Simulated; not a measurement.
# CaBr: a listed cell, distorted in several ways

How do energy, forces, pressure and gap of CaBr change under further strains and shifts, swapped elements, distortions that keep the symmetry? Each case is one self-consistent run.

Method: DFT PBE, scalar-relativistic, plane waves, PAW.

**1. Starting point**

It takes space group P6_3mc (No. 186, hexagonal). Conventional cell: a = 4.084 Å, b = 4.084 Å, c = 9.672 Å, α = 90.00°, β = 90.00°, γ = 120.00°. Ca (site symmetry 3m) is surrounded by 4 Br at 2.96 to 3.01 Å. Around Br (site symmetry 3m) lie 4 Ca at 2.96 to 3.01 Å.

Coordinates:

```xyz
4
Lattice="4.0841 0.0000 0.0000 -2.0421 3.5370 0.0000 0.0000 0.0000 9.6721" Properties=species:S:1:pos:R:3 pbc="T T T"
Ca    0.0000    2.3580    3.2935
Ca    2.0421    1.1790    8.1295
Br    0.0000    2.3580    0.3336
Br    2.0421    1.1790    5.1696
```

The structure comes from the Materials Project (structure only).

**2. A distortion that keeps the symmetry**

Against the listed cell: strain xx, yy, zz, yz, xz, xy = +0.5, +0.5, +2.0, +0.0, +0.0, +0.0 %; atoms moved by 0.06 Å root mean square, at most 0.06 Å.

Contents of input.yaml:

```yaml
crystal:
  lattice:
    - [4.1027309079, 0.0, 0.0]
    - [-2.0513654539, 3.5530691911, 0.0]
    - [0.0, 0.0, 9.8612160633]
  atoms:
    - { symbol: Ca, position: [0.33333333, 0.66666667, 0.3343086069] }
    - { symbol: Ca, position: [0.66666667, 0.33333333, 0.8343086069] }
    - { symbol: Br, position: [0.33333333, 0.66666667, 0.0406913931] }
    - { symbol: Br, position: [0.66666667, 0.33333333, 0.5406913931] }
basis:
  ecutwfc: 420
kpoints:
  mp_grid: { grid: [12, 12, 6] }
hamiltonian:
  xc: pbe
scf:
  occupations: { method: gaussian, width: 0.1 }
output:
  forces: true
  stress: true
  eigenvalues: true
```

Command:

```sh
$ dft run input.yaml --threads 1 --pin off --max-ram 1331MiB --backend cpu --events-out ev --progress --plain --runs-dir out
```

The log of the run (excerpt; [...] marks lines left out):

```text
Warning: RAYON_NUM_THREADS=1 ignored (pool sized by the plan → 1); use --threads N
[...]
Pseudopotentials: kind: paw
Pseudopotential: Ca, paw, valence charge 10, recommended cutoff 420 eV (normal), Ca.paw
Pseudopotential: Br, paw, valence charge 7, recommended cutoff 420 eV (normal), Br.paw
Functional definition: PBE
[...]
Crystal: 4 atoms, lattice volume = 143.750 Å³
Basis set: ecut = 420 eV, 2793 PW (Γ), exchange–correlation on 60×60×144 points (8 copies of the dense FFT grid, shifted against one another)
Bands: 21, of which v1, the nominal top of the filled ones, is band 17 counted from 1 (16 counted from 0)
Symmetry: 12 space group operations
Space group: P63mc (ITA 186), of the structure as read, at distance tolerance 5.2e-5 Å
k-points: 76 of 864 (time reversal used)
[...]
SCF iter   1: F=—  HF=-9204.956950 eV  |F-HF|=—  |Δ(HF+E_count)|=         —  Δρ=2.74e-3  dr2=1.52e-2  ethr=1.77e-3  ⟨swp⟩=9.3  Hψ=10051  notcnv=0
[...]
SCF iter   7: F=-9204.955457 eV  HF=-9204.955457 eV  |F-HF|=3.34e-8  |Δ(HF+E_count)|=   5.09e-7  Δρ=4.69e-6  dr2=6.42e-8  ethr=2.94e-10  ⟨swp⟩=8.0  Hψ=8388  notcnv=0
[...]
SCF converged after 7 iterations
Free energy (F): -9204.955457 eV
[...]
E sigma→0 (E₀):  -9204.945137 eV
Entropy (-TS):   -0.020640 eV (-5.160 meV/atom)
Fermi energy:    5.542199 eV
[...]
--- Forces (eV/Å), atoms counted from 1 ---
  atom   1  Ca    -0.00000000    -0.00000000     0.19730658
  atom   2  Ca     0.00000000     0.00000000     0.19730658
  atom   3  Br     0.00000000     0.00000000    -0.19743785
  atom   4  Br    -0.00000000    -0.00000000    -0.19743785
[...]
--- Stress (GPa, compression-positive) ---
       -0.424302      -0.000000       0.000000
        0.000000      -0.424302      -0.000000
       -0.000000       0.000000      -0.327415
  P = ⅓ Tr σ = -0.3920 GPa (-3.920 kbar)
--- Band table (eV; the first three rows and the last of 76) ---
  k-point 0: bands = ["-37.0501", "-37.0499", "-18.0351", "-18.0341", "-18.0341", "-18.0336", "-18.0336", "-18.0120", "-11.1248", "-11.0210", "-0.4690", "0.2547", "1.6193", "1.6193", "1.7013", "1.7013", "3.7411", "5.2572", "7.4000", "7.4000", "7.5236"]
[...]
```

It took 33 s on 1 thread of an x86-64 CPU, shared host; peak memory 0.48 GiB.

**3. A distortion that keeps the symmetry**

What differs from the listed cell: strain xx, yy, zz, yz, xz, xy = +6.9, +6.9, -2.1, +0.0, +0.0, +0.0 %; atoms moved by 0.03 Å root mean square, at most 0.03 Å.

Contents of input.yaml:

```yaml
crystal:
  lattice:
    - [4.3675470664, 0.0, 0.0]
    - [-2.1837735331, 3.7824067117, 0.0]
    - [0.0, 0.0, 9.4727834831]
  atoms:
    - { symbol: Ca, position: [0.33333333, 0.66666667, 0.3374103034] }
    - { symbol: Ca, position: [0.66666667, 0.33333333, 0.8374103034] }
    - { symbol: Br, position: [0.33333333, 0.66666667, 0.0375896966] }
    - { symbol: Br, position: [0.66666667, 0.33333333, 0.5375896966] }
basis:
  ecutwfc: 420
kpoints:
  mp_grid: { grid: [12, 12, 6] }
hamiltonian:
  xc: pbe
scf:
  occupations: { method: gaussian, width: 0.1 }
output:
  forces: true
  stress: true
  eigenvalues: true
```

Command:

```sh
$ dft run input.yaml --threads 1 --pin off --max-ram 1331MiB --backend cpu --events-out ev --progress --plain --runs-dir out
```

The log of the run (excerpt; [...] marks lines left out):

```text
Warning: RAYON_NUM_THREADS=1 ignored (pool sized by the plan → 1); use --threads N
[...]
[... 4 set-up lines as earlier in the session ...]
[...]
Crystal: 4 atoms, lattice volume = 156.489 Å³
Basis set: ecut = 420 eV, 3097 PW (Γ), exchange–correlation on 60×60×128 points (8 copies of the dense FFT grid, shifted against one another)
Bands: 21, of which v1, the nominal top of the filled ones, is band 17 counted from 1 (16 counted from 0)
[... 1 set-up line as earlier in the session ...]
Space group: P63mc (ITA 186), of the structure as read, at distance tolerance 5.4e-5 Å
k-points: 76 of 864 (time reversal used)
[...]
SCF iter   1: F=—  HF=-9204.835149 eV  |F-HF|=—  |Δ(HF+E_count)|=         —  Δρ=2.79e-3  dr2=2.01e-2  ethr=1.77e-3  ⟨swp⟩=9.6  Hψ=10226  notcnv=0
[...]
SCF iter   8: F=-9204.833248 eV  HF=-9204.833248 eV  |F-HF|=2.32e-9  |Δ(HF+E_count)|=   7.65e-8  Δρ=1.63e-6  dr2=7.28e-9  ethr=2.94e-10  ⟨swp⟩=7.7  Hψ=7523  notcnv=0
[...]
SCF converged after 8 iterations
Free energy (F): -9204.833248 eV
[...]
E sigma→0 (E₀):  -9204.822152 eV
Entropy (-TS):   -0.022193 eV (-5.548 meV/atom)
Fermi energy:    5.107918 eV
[...]
--- Forces (eV/Å), atoms counted from 1 ---
  atom   1  Ca     0.00000000    -0.00000000     0.19052833
  atom   2  Ca     0.00000000     0.00000000     0.19052833
  atom   3  Br     0.00000000     0.00000000    -0.19058501
  atom   4  Br     0.00000000     0.00000000    -0.19058501
[...]
--- Stress (GPa, compression-positive) ---
       -1.705264      -0.000000      -0.000000
       -0.000000      -1.705264      -0.000000
       -0.000000      -0.000000       0.656131
  P = ⅓ Tr σ = -0.9181 GPa (-9.181 kbar)
--- Band table (eV; the first three rows and the last of 76) ---
[... band rows left out ...]
[...]
```

Wall time 38 s (1 thread of an x86-64 CPU, shared host); peak memory 0.49 GiB.

**4. A distortion that keeps the symmetry**

What differs from the listed cell: strain xx, yy, zz, yz, xz, xy = +1.7, +1.7, -4.3, +0.0, +0.0, +0.0 %; atoms moved by 0.10 Å root mean square, at most 0.10 Å.

Contents of input.yaml:

```yaml
crystal:
  lattice:
    - [4.1531292946, 0.0, 0.0]
    - [-2.0765646472, 3.5967154743, 0.0]
    - [0.0, 0.0, 9.2551606481]
  atoms:
    - { symbol: Ca, position: [0.33333333, 0.66666667, 0.3301730114] }
    - { symbol: Ca, position: [0.66666667, 0.33333333, 0.8301730114] }
    - { symbol: Br, position: [0.33333333, 0.66666667, 0.0448269886] }
    - { symbol: Br, position: [0.66666667, 0.33333333, 0.5448269886] }
basis:
  ecutwfc: 420
kpoints:
  mp_grid: { grid: [12, 12, 6] }
hamiltonian:
  xc: pbe
scf:
  occupations: { method: gaussian, width: 0.1 }
output:
  forces: true
  stress: true
  eigenvalues: true
```

Command:

```sh
$ dft run input.yaml --threads 1 --pin off --max-ram 1331MiB --backend cpu --events-out ev --progress --plain --runs-dir out
```

The log of the run (excerpt; [...] marks lines left out):

```text
Warning: RAYON_NUM_THREADS=1 ignored (pool sized by the plan → 1); use --threads N
[...]
[... 4 set-up lines as earlier in the session ...]
[...]
Crystal: 4 atoms, lattice volume = 138.250 Å³
Basis set: ecut = 420 eV, 2653 PW (Γ), exchange–correlation on 60×60×128 points (8 copies of the dense FFT grid, shifted against one another)
Bands: 21, of which v1, the nominal top of the filled ones, is band 17 counted from 1 (16 counted from 0)
[... 2 set-up lines as earlier in the session ...]
k-points: 76 of 864 (time reversal used)
[...]
SCF iter   1: F=—  HF=-9204.738536 eV  |F-HF|=—  |Δ(HF+E_count)|=         —  Δρ=2.90e-3  dr2=1.86e-2  ethr=1.77e-3  ⟨swp⟩=9.2  Hψ=9887  notcnv=0
[...]
SCF iter   7: F=-9204.735685 eV  HF=-9204.735685 eV  |F-HF|=3.88e-8  |Δ(HF+E_count)|=   5.85e-7  Δρ=5.80e-6  dr2=7.19e-8  ethr=2.94e-10  ⟨swp⟩=8.0  Hψ=8529  notcnv=0
[...]
SCF converged after 7 iterations
Free energy (F): -9204.735685 eV
[...]
E sigma→0 (E₀):  -9204.725579 eV
Entropy (-TS):   -0.020212 eV (-5.053 meV/atom)
Fermi energy:    6.006413 eV
[...]
--- Forces (eV/Å), atoms counted from 1 ---
  atom   1  Ca    -0.00000000    -0.00000000     0.89966703
  atom   2  Ca     0.00000000    -0.00000000     0.89966703
  atom   3  Br     0.00000000     0.00000000    -0.89975007
  atom   4  Br     0.00000000     0.00000000    -0.89975007
[...]
--- Stress (GPa, compression-positive) ---
       -0.307303      -0.000000       0.000000
       -0.000000      -0.307303       0.000000
        0.000000       0.000000       6.058894
  P = ⅓ Tr σ = 1.8148 GPa (18.148 kbar)
--- Band table (eV; the first three rows and the last of 76) ---
[... band rows left out ...]
[...]
```

Run time: 34 s. Hardware: 1 thread of an x86-64 CPU, shared host; peak memory 0.47 GiB.

**5. One element swapped, cell strained: Br → F, first probe**

What differs from the listed cell: F takes all sites of Br, and lengths are scaled by 0.872 as a first guess of the size; strain xx, yy, zz, yz, xz, xy = +4.0, +4.0, +4.0, +0.0, +0.0, +0.0 %.

Contents of input.yaml:

```yaml
crystal:
  lattice:
    - [3.704988066, 0.0, 0.0]
    - [-1.852494033, 3.2086137859, 0.0]
    - [0.0, 0.0, 8.7741950346]
  atoms:
    - { symbol: Ca, position: [0.33333333, 0.66666667, 0.340512] }
    - { symbol: Ca, position: [0.66666667, 0.33333333, 0.840512] }
    - { symbol: F, position: [0.33333333, 0.66666667, 0.034488] }
    - { symbol: F, position: [0.66666667, 0.33333333, 0.534488] }
basis:
  ecutwfc: 420
kpoints:
  mp_grid: { grid: [6, 6, 2] }
hamiltonian:
  xc: pbe
scf:
  occupations: { method: gaussian, width: 0.1 }
output:
  forces: true
  stress: true
  eigenvalues: true
```

Command:

```sh
$ dft run input.yaml --threads 1 --pin off --max-ram 1331MiB --backend cpu --events-out ev --progress --plain --runs-dir out
```

The log of the run (excerpt; [...] marks lines left out):

```text
[...]
SCF converged after 7 iterations
Free energy (F): -5254.012113 eV
[...]
E sigma→0 (E₀):  -5254.008916 eV
Entropy (-TS):   -0.006393 eV (-1.598 meV/atom)
Fermi energy:    4.817959 eV
[...]
--- Forces (eV/Å), atoms counted from 1 ---
  atom   1  Ca    -0.00000000     0.00000000     0.38757446
  atom   2  Ca    -0.00000000    -0.00000000     0.38757446
  atom   3  F      0.00000000    -0.00000000    -0.38751823
  atom   4  F      0.00000000     0.00000000    -0.38751823
[...]
--- Stress (GPa, compression-positive) ---
       -0.903183       0.000000       0.000000
        0.000000      -0.903183       0.000000
        0.000000       0.000000     -12.919347
  P = ⅓ Tr σ = -4.9086 GPa (-49.086 kbar)
--- Band table (eV; the first three rows and the last of 14) ---
  k-point 0: bands = ["-37.6505", "-37.6497", "-19.1031", "-18.7674", "-18.5670", "-18.5670", "-18.5661", "-18.5661", "-18.4697", "-18.1078", "-1.0549", "-0.6953", "-0.0481", "-0.0481", "-0.0100", "-0.0100", "2.6045", "3.8577", "6.8462", "7.1092", "7.1092"]
[...]
```

It took 5.1 s on 1 thread of an x86-64 CPU, shared host; peak memory 0.35 GiB.

**6. One element swapped, cell strained: Br → F**

input.yaml: that of step 5 with these lines changed.

```diff
@@ -13,3 +13,3 @@
 kpoints:
-  mp_grid: { grid: [6, 6, 2] }
+  mp_grid: { grid: [15, 15, 6] }
 hamiltonian:
```

Command:

```sh
$ dft run input.yaml --threads 1 --pin off --max-ram 1331MiB --backend cpu --events-out ev --progress --plain --runs-dir out
```

The log of the run (excerpt; [...] marks lines left out):

```text
Warning: RAYON_NUM_THREADS=1 ignored (pool sized by the plan → 1); use --threads N
[...]
[... 2 set-up lines as earlier in the session ...]
Pseudopotential: F, paw, valence charge 7, recommended cutoff 420 eV (normal), F.paw
[... 1 set-up line as earlier in the session ...]
[...]
Crystal: 4 atoms, lattice volume = 104.307 Å³
Basis set: ecut = 420 eV, 2033 PW (Γ), exchange–correlation on 50×50×120 points (8 copies of the dense FFT grid, shifted against one another)
Bands: 21, of which v1, the nominal top of the filled ones, is band 17 counted from 1 (16 counted from 0)
[... 1 set-up line as earlier in the session ...]
Space group: P63mc (ITA 186), of the structure as read, at distance tolerance 4.7e-5 Å
k-points: 108 of 1350 (time reversal used)
[...]
SCF iter   1: F=—  HF=-5253.982941 eV  |F-HF|=—  |Δ(HF+E_count)|=         —  Δρ=5.21e-3  dr2=3.01e-2  ethr=1.77e-3  ⟨swp⟩=7.8  Hψ=12894  notcnv=0
[...]
SCF iter   7: F=-5253.981646 eV  HF=-5253.981646 eV  |F-HF|=1.03e-8  |Δ(HF+E_count)|=   1.53e-7  Δρ=5.69e-6  dr2=3.33e-8  ethr=2.94e-10  ⟨swp⟩=6.4  Hψ=10989  notcnv=0
[...]
SCF converged after 7 iterations
Free energy (F): -5253.981646 eV
[...]
E sigma→0 (E₀):  -5253.976643 eV
Entropy (-TS):   -0.010005 eV (-2.501 meV/atom)
Fermi energy:    4.929127 eV
[...]
--- Forces (eV/Å), atoms counted from 1 ---
  atom   1  Ca     0.00000000     0.00000000     0.39235994
  atom   2  Ca    -0.00000000    -0.00000000     0.39235994
  atom   3  F      0.00000000    -0.00000000    -0.39263050
  atom   4  F      0.00000000     0.00000000    -0.39263050
[...]
--- Stress (GPa, compression-positive) ---
       -0.883789       0.000000       0.000000
        0.000000      -0.883789       0.000000
        0.000000       0.000000     -12.943062
  P = ⅓ Tr σ = -4.9035 GPa (-49.035 kbar)
--- Band table (eV; the first three rows and the last of 108) ---
[... band rows left out ...]
[...]
```

Run time: 35 s. Hardware: 1 thread of an x86-64 CPU, shared host; peak memory 0.52 GiB.

**7. Substitution of an element, cell strained: Ca → Ba, first probe**

Against the listed cell: Ba takes all sites of Ca, and lengths are scaled by 1.079 as a first guess of the size; strain xx, yy, zz, yz, xz, xy = +1.4, +1.4, +1.4, +0.0, +0.0, +0.0 %.

Contents of input.yaml:

```yaml
crystal:
  lattice:
    - [4.4690232158, 0.0, 0.0]
    - [-2.2345116079, 3.870287635, 0.0]
    - [0.0, 0.0, 10.5835917987]
  atoms:
    - { symbol: Ba, position: [0.33333333, 0.66666667, 0.340512] }
    - { symbol: Ba, position: [0.66666667, 0.33333333, 0.840512] }
    - { symbol: Br, position: [0.33333333, 0.66666667, 0.034488] }
    - { symbol: Br, position: [0.66666667, 0.33333333, 0.534488] }
basis:
  ecutwfc: 420
kpoints:
  mp_grid: { grid: [6, 6, 2] }
hamiltonian:
  xc: pbe
scf:
  occupations: { method: gaussian, width: 0.1 }
output:
  forces: true
  stress: true
  eigenvalues: true
```

Command:

```sh
$ dft run input.yaml --threads 1 --pin off --max-ram 1331MiB --backend cpu --events-out ev --progress --plain --runs-dir out
```

The log of the run (excerpt; [...] marks lines left out):

```text
Warning: RAYON_NUM_THREADS=1 ignored (pool sized by the plan → 1); use --threads N
[...]
[... 1 set-up line as earlier in the session ...]
Pseudopotential: Ba, paw, valence charge 10, recommended cutoff 420 eV (normal), Ba.paw
[... 2 set-up lines as earlier in the session ...]
[...]
Crystal: 4 atoms, lattice volume = 183.058 Å³
Basis set: ecut = 420 eV, 3605 PW (Γ), exchange–correlation on 60×60×144 points (8 copies of the dense FFT grid, shifted against one another)
Bands: 21, of which v1, the nominal top of the filled ones, is band 17 counted from 1 (16 counted from 0)
[... 1 set-up line as earlier in the session ...]
Space group: P63mc (ITA 186), of the structure as read, at distance tolerance 5.7e-5 Å
k-points: 14 of 72
[...]
SCF iter   1: F=—  HF=-17471.221248 eV  |F-HF|=—  |Δ(HF+E_count)|=         —  Δρ=2.12e-3  dr2=1.62e-2  ethr=1.77e-3  ⟨swp⟩=9.9  Hψ=1875  notcnv=0
[...]
SCF converged after 7 iterations
Free energy (F): -17471.222218 eV
[...]
E sigma→0 (E₀):  -17471.204348 eV
Entropy (-TS):   -0.035740 eV (-8.935 meV/atom)
Fermi energy:    6.209311 eV
[...]
--- Forces (eV/Å), atoms counted from 1 ---
  atom   1  Ba     0.00000000    -0.00000000    -0.27167153
  atom   2  Ba    -0.00000000     0.00000000    -0.27167153
  atom   3  Br    -0.00000000     0.00000000     0.27166165
  atom   4  Br     0.00000000    -0.00000000     0.27166165
[...]
--- Stress (GPa, compression-positive) ---
        0.907126       0.000000       0.000000
        0.000000       0.907126      -0.000000
       -0.000000       0.000000       0.365045
  P = ⅓ Tr σ = 0.7264 GPa (7.264 kbar)
--- Band table (eV; the first three rows and the last of 14) ---
  k-point 0: bands = ["-23.0285", "-23.0256", "-10.7050", "-10.4359", "-8.2634", "-8.0756", "-8.0756", "-8.0697", "-8.0697", "-7.8145", "0.7297", "1.1723", "1.7712", "1.7712", "1.8847", "1.8847", "4.9348", "5.6626", "7.7851", "7.7851", "7.9949"]
[...]
```

It took 9.2 s on 1 thread of an x86-64 CPU, shared host; peak memory 0.38 GiB.

**8. One element swapped, cell strained: Ca → Ba**

input.yaml: that of step 7 with these lines changed.

```diff
@@ -13,3 +13,3 @@
 kpoints:
-  mp_grid: { grid: [6, 6, 2] }
+  mp_grid: { grid: [12, 12, 4] }
 hamiltonian:
```

Command:

```sh
$ dft run input.yaml --threads 1 --pin off --max-ram 1331MiB --backend cpu --events-out ev --progress --plain --runs-dir out
```

The log of the run (excerpt; [...] marks lines left out):

```text
Warning: RAYON_NUM_THREADS=1 ignored (pool sized by the plan → 1); use --threads N
[...]
[... 4 set-up lines as earlier in the session ...]
[...]
Crystal: 4 atoms, lattice volume = 183.058 Å³
Basis set: ecut = 420 eV, 3605 PW (Γ), exchange–correlation on 60×60×144 points (8 copies of the dense FFT grid, shifted against one another)
Bands: 21, of which v1, the nominal top of the filled ones, is band 17 counted from 1 (16 counted from 0)
[... 2 set-up lines as earlier in the session ...]
k-points: 57 of 576 (time reversal used)
[...]
SCF converged after 7 iterations
Free energy (F): -17471.239658 eV
[...]
E sigma→0 (E₀):  -17471.225873 eV
Entropy (-TS):   -0.027570 eV (-6.893 meV/atom)
Fermi energy:    6.199144 eV
[...]
--- Forces (eV/Å), atoms counted from 1 ---
  atom   1  Ba     0.00000000    -0.00000000    -0.27424530
  atom   2  Ba     0.00000000     0.00000000    -0.27424530
  atom   3  Br     0.00000000     0.00000000     0.27425565
  atom   4  Br    -0.00000000    -0.00000000     0.27425565
[...]
--- Stress (GPa, compression-positive) ---
        0.881564       0.000000      -0.000000
       -0.000000       0.881564       0.000000
       -0.000000       0.000000       0.277933
  P = ⅓ Tr σ = 0.6804 GPa (6.804 kbar)
--- Band table (eV; the first three rows and the last of 57) ---
  k-point 0: bands = ["-23.0318", "-23.0290", "-10.7010", "-10.4314", "-8.2641", "-8.0799", "-8.0799", "-8.0740", "-8.0740", "-7.8147", "0.7326", "1.1756", "1.7757", "1.7757", "1.8893", "1.8893", "4.9316", "5.6596", "7.7812", "7.7812", "7.9914"]
[...]
```

Wall time 42 s (1 thread of an x86-64 CPU, shared host); peak memory 0.5 GiB.

**9. Summary of results**

```
step                                         case  energy (meV/atom)  pressure (GPa)  largest force (eV/Å)  gap on the mesh (eV)
   2         a distortion that keeps the symmetry               +0.0            -0.4                  0.20                  0.00
   3         a distortion that keeps the symmetry              +30.7            -0.9                  0.19                  0.00
   4         a distortion that keeps the symmetry              +54.9             1.8                  0.90                  0.00
   6   one element swapped, cell strained: Br → F                n/a            -4.9                  0.39                  0.00
   8  one element swapped, cell strained: Ca → Ba                n/a             0.7                  0.27                  0.00
```

Energies are counted from step 2, with the smearing taken to zero. Other atoms or functionals have another zero of energy (n/a). A gap of 0.00 means none on the mesh at this level.

**Reading.** Among the distorted cells of the listed formula and level the largest force, 0.90 eV/Å, comes in step 4, shared by 4 atoms. The distorted cells of the listed formula and level show no gap on the mesh. Spin polarisation is off in the runs that give these values; a magnetic solution could lie lower.
